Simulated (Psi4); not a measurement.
**BrCl (bromine chloride) at PBE/def2-TZVPPD**

Aim: the vertical singlet–triplet gap of BrCl (bromine chloride) at PBE/def2-TZVPPD, from 2 runs. 

Program for the calculation: Psi4 1.11.

1 further run of the same task is left out (it didn't finish).

**Measured values to compare with.**

NIST CCCBDB quotes, for the gas: dipole moment 0.52 D.

The results are compared with them further down.

## 1. The system as given

The species is BrCl (2 atoms), meant as a singlet with charge 0. SMILES: `ClBr`. The bond length is the measured one.

Bond lengths: Cl1–Br2 2.136 Å.

## 2. Energy and gradient at PBE/def2-TZVPPD

brcl.json reads:

```json
{
  "schema_name": "qcschema_input",
  "schema_version": 1,
  "molecule": {
    "schema_name": "qcschema_molecule",
    "schema_version": 2,
    "symbols": ["Cl", "Br"],
    "geometry": [0.0, 0.0, 0.0, 0.0, 0.0, 4.03657783],
    "molecular_charge": 0,
    "molecular_multiplicity": 1,
    "fix_symmetry": "c1"
  },
  "driver": "gradient",
  "model": {
    "method": "pbe",
    "basis": "def2-TZVPPD"
  },
  "keywords": {
    "reference": "rks",
    "puream": true,
    "e_convergence": 1e-09,
    "d_convergence": 1e-08,
    "scf_type": "pk",
    "dft_radial_points": 99,
    "dft_spherical_points": 590,
    "scf_properties": ["LOWDIN_CHARGES", "MAYER_INDICES", "MULLIKEN_CHARGES"]
  }
}
```

Run with:

```bash
$ psi4 --qcschema brcl.json -n 1 --memory 1600MB
```

stdout:

```text
[...]
  Running in c1 symmetry.
[...]
  Nuclear repulsion =  147.402087872042841
[...]
  Multiplicity = 1
[...]
  Nalpha       = 26
  Nbeta        = 26
[...]
    Number of basis functions: 108
[...]
   @RKS iter   1: -3033.43430440080601   -1.10788e+00   1.47900e-02 DIIS/ADIIS
[...]
   @RKS iter  11: -3033.77901309095296   -9.09495e-13   2.19406e-09 DIIS
[...]
    Orbital Energies [Eh]
    ---------------------
    Doubly Occupied:
       1A   -481.063396     2A   -100.704620     3A    -61.866798
       4A    -55.783054     5A    -55.776447     6A    -55.776447
       7A     -9.216245     8A     -8.461143     9A     -7.043086
      10A     -7.027965    11A     -7.027965    12A     -6.343868
      13A     -6.324073    14A     -6.324073    15A     -2.543851
      16A     -2.538850    17A     -2.538850    18A     -2.524360
      19A     -2.524360    20A     -0.826203    21A     -0.687873
      22A     -0.420528    23A     -0.347924    24A     -0.347924
      25A     -0.259528    26A     -0.259528
[...]
  @RKS Final Energy: -3033.77901309095296
   => Energetics <=
    Nuclear Repulsion Energy =            147.4020878720428414
    One-Electron Energy =               -4509.9645548540802338
    Two-Electron Energy =                1447.7324445690014727
    DFT Exchange-Correlation Energy =    -118.9489906779170099
    Empirical Dispersion Energy =           0.0000000000000000
    VV10 Nonlocal Energy =                  0.0000000000000000
    Total Energy =                      -3033.7790130909529580
[...]
 Multipole Moments:
 ------------------------------------------------------------------------------------
     Multipole            Electronic (a.u.)      Nuclear  (a.u.)        Total (a.u.)
 ------------------------------------------------------------------------------------
 L = 1.  Multiply by 2.5417464519 to convert [e a0] to [Debye]
 Dipole X            :          0.0000000            0.0000000            0.0000000
 Dipole Y            :          0.0000000            0.0000000            0.0000000
 Dipole Z            :          4.3433122           -4.1717849            0.1715273
 Magnitude           :                                                    0.1715273
[...]
  Mulliken Charges: (a.u.)
   Center  Symbol    Alpha    Beta     Spin     Total
       1    CL     8.53506  8.53506  0.00000 -0.07013
       2    BR    17.46494 17.46494  0.00000  0.07013
   Total alpha = 26.00000, Total beta = 26.00000, Total charge = -0.00000
  Lowdin Charges: (a.u.)
   Center  Symbol    Alpha    Beta     Spin     Total
       1    CL     8.56079  8.56079  0.00000 -0.12158
       2    BR    17.43921 17.43921  0.00000  0.12158
  Total alpha = 26.00000, Total beta = 26.00000, Total charge = -0.00000
[...]
  -Total Gradient:
     Atom            X                  Y                   Z
    ------   -----------------  -----------------  -----------------
       1       -0.000000000001    -0.000000000001     0.007419909424
       2        0.000000000001     0.000000000002    -0.007425011067
[...]
```

The result, in JSON:

```text
{
 "driver": "gradient",
 "model": {
  "method": "pbe",
  "basis": "def2-TZVPPD"
 },
 "success": true,
 "return_result": [-1.4764128538993452e-12, -1.3737926581611912e-12, 0.007419909424037252, 1.1061534771209336e-12, 2.0969867765864497e-12, -0.007425011066521131],
 "properties": {
  "calcinfo_nbasis": 108,
  "calcinfo_nmo": 108,
  "calcinfo_nalpha": 26,
  "calcinfo_nbeta": 26,
  "calcinfo_natom": 2,
  "nuclear_repulsion_energy": 147.40208787204284,
  "return_energy": -3033.779013090953,
  "return_gradient": [-1.4764128538993452e-12, -1.3737926581611912e-12, 0.007419909424037252, 1.1061534771209336e-12, 2.0969867765864497e-12, -0.007425011066521131],
  "scf_one_electron_energy": -4509.96455485408,
  "scf_two_electron_energy": 1447.7324445690015,
  "scf_xc_energy": -118.94899067791701,
  "scf_dipole_moment": [2.8290338488391255e-10, 5.420170688912437e-10, 0.17152728973629117],
  "scf_total_energy": -3033.779013090953,
  "scf_total_gradient": [-1.4764128538993452e-12, -1.3737926581611912e-12, 0.007419909424037252, 1.1061534771209336e-12, 2.0969867765864497e-12, -0.007425011066521131],
  "scf_iterations": 11
 }
}
```

Run time: 20 s. Hardware: 1 thread of Intel Xeon Platinum 8259CL at 2.50GHz (Skylake/Cascade Lake), shared host; peak memory 0.59 GiB.

## 3. The triplet: the energy at UPBE/def2-TZVPPD

input.in reads:

```
memory 1.6 GB

molecule system {
  0 3
  Cl     0.00000000     0.00000000     0.00000000
  Br     0.00000000     0.00000000     4.03657783
  units au
  symmetry c1
}

set {
  basis def2-TZVPPD
  reference uks
  puream true
  e_convergence 1e-09
  d_convergence 1e-08
  scf_type pk
  dft_radial_points 99
  dft_spherical_points 590
  maxiter 200
}

e, wfn = energy("pbe", return_wfn=True)
oeprop(wfn, "DIPOLE", "WIBERG_LOWDIN_INDICES", "LOWDIN_CHARGES", title="PBE")
print_variables()
```

Run with:

```bash
$ psi4 input.in input.out -n 1
```

input.out:

```text
[...]
  Running in c1 symmetry.
[...]
  Nuclear repulsion =  147.402087872042841
[...]
  Multiplicity = 3
[...]
  Nalpha       = 27
  Nbeta        = 25
[...]
    Number of basis functions: 108
[...]
   @UKS iter   1: -3033.33258583520364   -1.00616e+00   1.49408e-02 DIIS/ADIIS
[...]
   @UKS iter  18: -3033.69157756963887   -2.31921e-11   3.78838e-09 DIIS
[...]
   @S^2 Observed:                2.002618758E+00
[...]
    Orbital Energies [Eh]
    ---------------------
    Alpha Occupied:
       1A   -481.063686     2A   -100.695412     3A    -61.867155
       4A    -55.781267     5A    -55.780578     6A    -55.776472
       7A     -9.208827     8A     -8.463334     9A     -7.030223
      10A     -7.030062    11A     -7.019470    12A     -6.337976
      13A     -6.336661    14A     -6.324951    15A     -2.543567
      16A     -2.543320    17A     -2.534549    18A     -2.533578
      19A     -2.530992    20A     -0.835363    21A     -0.707023
      22A     -0.424675    23A     -0.378244    24A     -0.352818
      25A     -0.295887    26A     -0.267508    27A     -0.172874
    Alpha Virtual:
[...]
  @UKS Final Energy: -3033.69157756963887
   => Energetics <=
    Nuclear Repulsion Energy =            147.4020878720428414
    One-Electron Energy =               -4509.9452832501792727
    Two-Electron Energy =                1447.8215969732691519
    DFT Exchange-Correlation Energy =    -118.9699791647717859
    Empirical Dispersion Energy =           0.0000000000000000
    VV10 Nonlocal Energy =                  0.0000000000000000
    Total Energy =                      -3033.6915775696388664
[...]
 Multipole Moments:
 ------------------------------------------------------------------------------------
     Multipole            Electronic (a.u.)      Nuclear  (a.u.)        Total (a.u.)
 ------------------------------------------------------------------------------------
 L = 1.  Multiply by 2.5417464519 to convert [e a0] to [Debye]
 Dipole X            :          0.0000000            0.0000000            0.0000000
 Dipole Y            :         -0.0000000            0.0000000           -0.0000000
 Dipole Z            :          4.3237614           -4.1717849            0.1519765
 Magnitude           :                                                    0.1519765
[...]
```

Run time: 18 s. Hardware: 1 thread of Intel Xeon Platinum 8259CL at 2.50GHz (Skylake/Cascade Lake), shared host; peak memory 0.59 GiB.

## 4. Results

Level: PBE/def2-TZVPPD.

```
                                        quantity           value
                           singlet: total energy  -3033.77901 Eh
                          singlet: dipole moment          0.44 D
                            singlet: HOMO energy        -7.06 eV
                            singlet: LUMO energy        -4.41 eV
                          singlet: HOMO–LUMO gap         2.65 eV
               singlet: largest force on an atom      0.382 eV/Å
                           triplet: total energy  -3033.69158 Eh
                          triplet: dipole moment          0.39 D
     triplet: HOMO energy (highest over α and β)        -4.70 eV
                                   triplet: ⟨S²⟩           2.003
vertical energy of the triplet above the singlet        2.379 eV
```

In words: At this shape the triplet lies 2.38 eV (55 kcal/mol) above the singlet. The largest force (singlet) is 0.38 eV/Å: the shape isn't a stationary point for this species at this level. At PBE/def2-TZVPPD: Experiment gives 0.52 D for the dipole moment (NIST CCCBDB), so the computed value is 0.08 D (16 %) too low.
